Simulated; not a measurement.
# SiO2: the cost of one run

Method: DFT r2SCAN, scalar-relativistic, plane waves, PAW.

1 further run of the same task is left out (set aside as unsound or not needed).

### 1 The structure to begin with

The structure is orthorhombic, space group Ama2 (No. 40). Conventional cell: a = 8.291 Å, b = 8.793 Å, c = 4.977 Å, α = 90.00°, β = 90.00°, γ = 90.00°. Around Si (site symmetry 1) lie 4 O at 1.61 Å. O (site symmetry 2) is surrounded by 2 Si at 1.61 Å. Around O (site symmetry 1) lie 2 Si at 1.61 Å. O (site symmetry m) is surrounded by 2 Si at 1.61 Å.

Structure file:

```cif
data_structure
_symmetry_space_group_name_H-M 'Ama2'
_symmetry_Int_Tables_number 40
_cell_length_a 8.2914
_cell_length_b 8.7934
_cell_length_c 4.9774
_cell_angle_alpha 90.000
_cell_angle_beta 90.000
_cell_angle_gamma 90.000
_cell_volume 362.90
loop_
_atom_site_label
_atom_site_type_symbol
_atom_site_symmetry_multiplicity
_atom_site_Wyckoff_symbol
_atom_site_fract_x
_atom_site_fract_y
_atom_site_fract_z
_atom_site_occupancy
Si1 Si 8 c 0.93733 0.33548 0.99551 1
O1 O 4 a 0.00000 0.00000 0.39689 1
O2 O 8 c 0.54209 0.21611 0.75241 1
O3 O 4 b 0.25000 0.15716 0.58029 1
```

It goes back to an entry of the Materials Project, which need not be the stable form.

This cell was relaxed beforehand with the same method: volume 15.12 Å³/atom, gap on the mesh 6.41 eV.

### 2 Zero of the scan

input.yaml

```yaml
crystal:
  lattice:
    - [8.2914063158, 0.0, 0.0]
    - [0.0, 4.3967227522, 2.4886840661]
    - [0.0, -4.3967227522, 2.4886840661]
  atoms:
    - { symbol: Si, position: [0.9373349834, 0.6690136387, 0.3399749463] }
    - { symbol: Si, position: [0.4373349834, 0.3399749463, 0.6690136387] }
    - { symbol: Si, position: [0.5626650166, 0.6690136387, 0.3399749463] }
    - { symbol: Si, position: [0.0626650166, 0.3399749463, 0.6690136387] }
    - { symbol: O, position: [0.0, 0.6031111432, 0.6031111432] }
    - { symbol: O, position: [0.5420867428, 0.0314839219, 0.463704477] }
    - { symbol: O, position: [0.25, 0.2625558769, 0.576872859] }
    - { symbol: O, position: [0.4579132572, 0.463704477, 0.0314839219] }
    - { symbol: O, position: [0.75, 0.576872859, 0.2625558769] }
    - { symbol: O, position: [0.0420867428, 0.463704477, 0.0314839219] }
    - { symbol: O, position: [0.5, 0.6031111432, 0.6031111432] }
    - { symbol: O, position: [0.9579132572, 0.0314839219, 0.463704477] }
basis:
  ecutwfc: 500
kpoints:
  mp_grid: { grid: [4, 6, 6] }
hamiltonian:
  xc: r2scan
scf:
  occupations: { method: gaussian, width: 0.05 }
output:
  forces: true
  stress: true
  eigenvalues: true
  write_density: true
  write_potential: true
  elf: true
  volumetric_format: npy
```

The run is started by

```sh
$ dft run input.yaml --threads 2 --pin off --max-ram 5120MiB --backend cpu --events-out ev --progress --plain --runs-dir out
```

What time and memory should one allow on 2 threads of Arm Neoverse V2, shared host?

About 31 s, with a peak of 0.87 GiB.
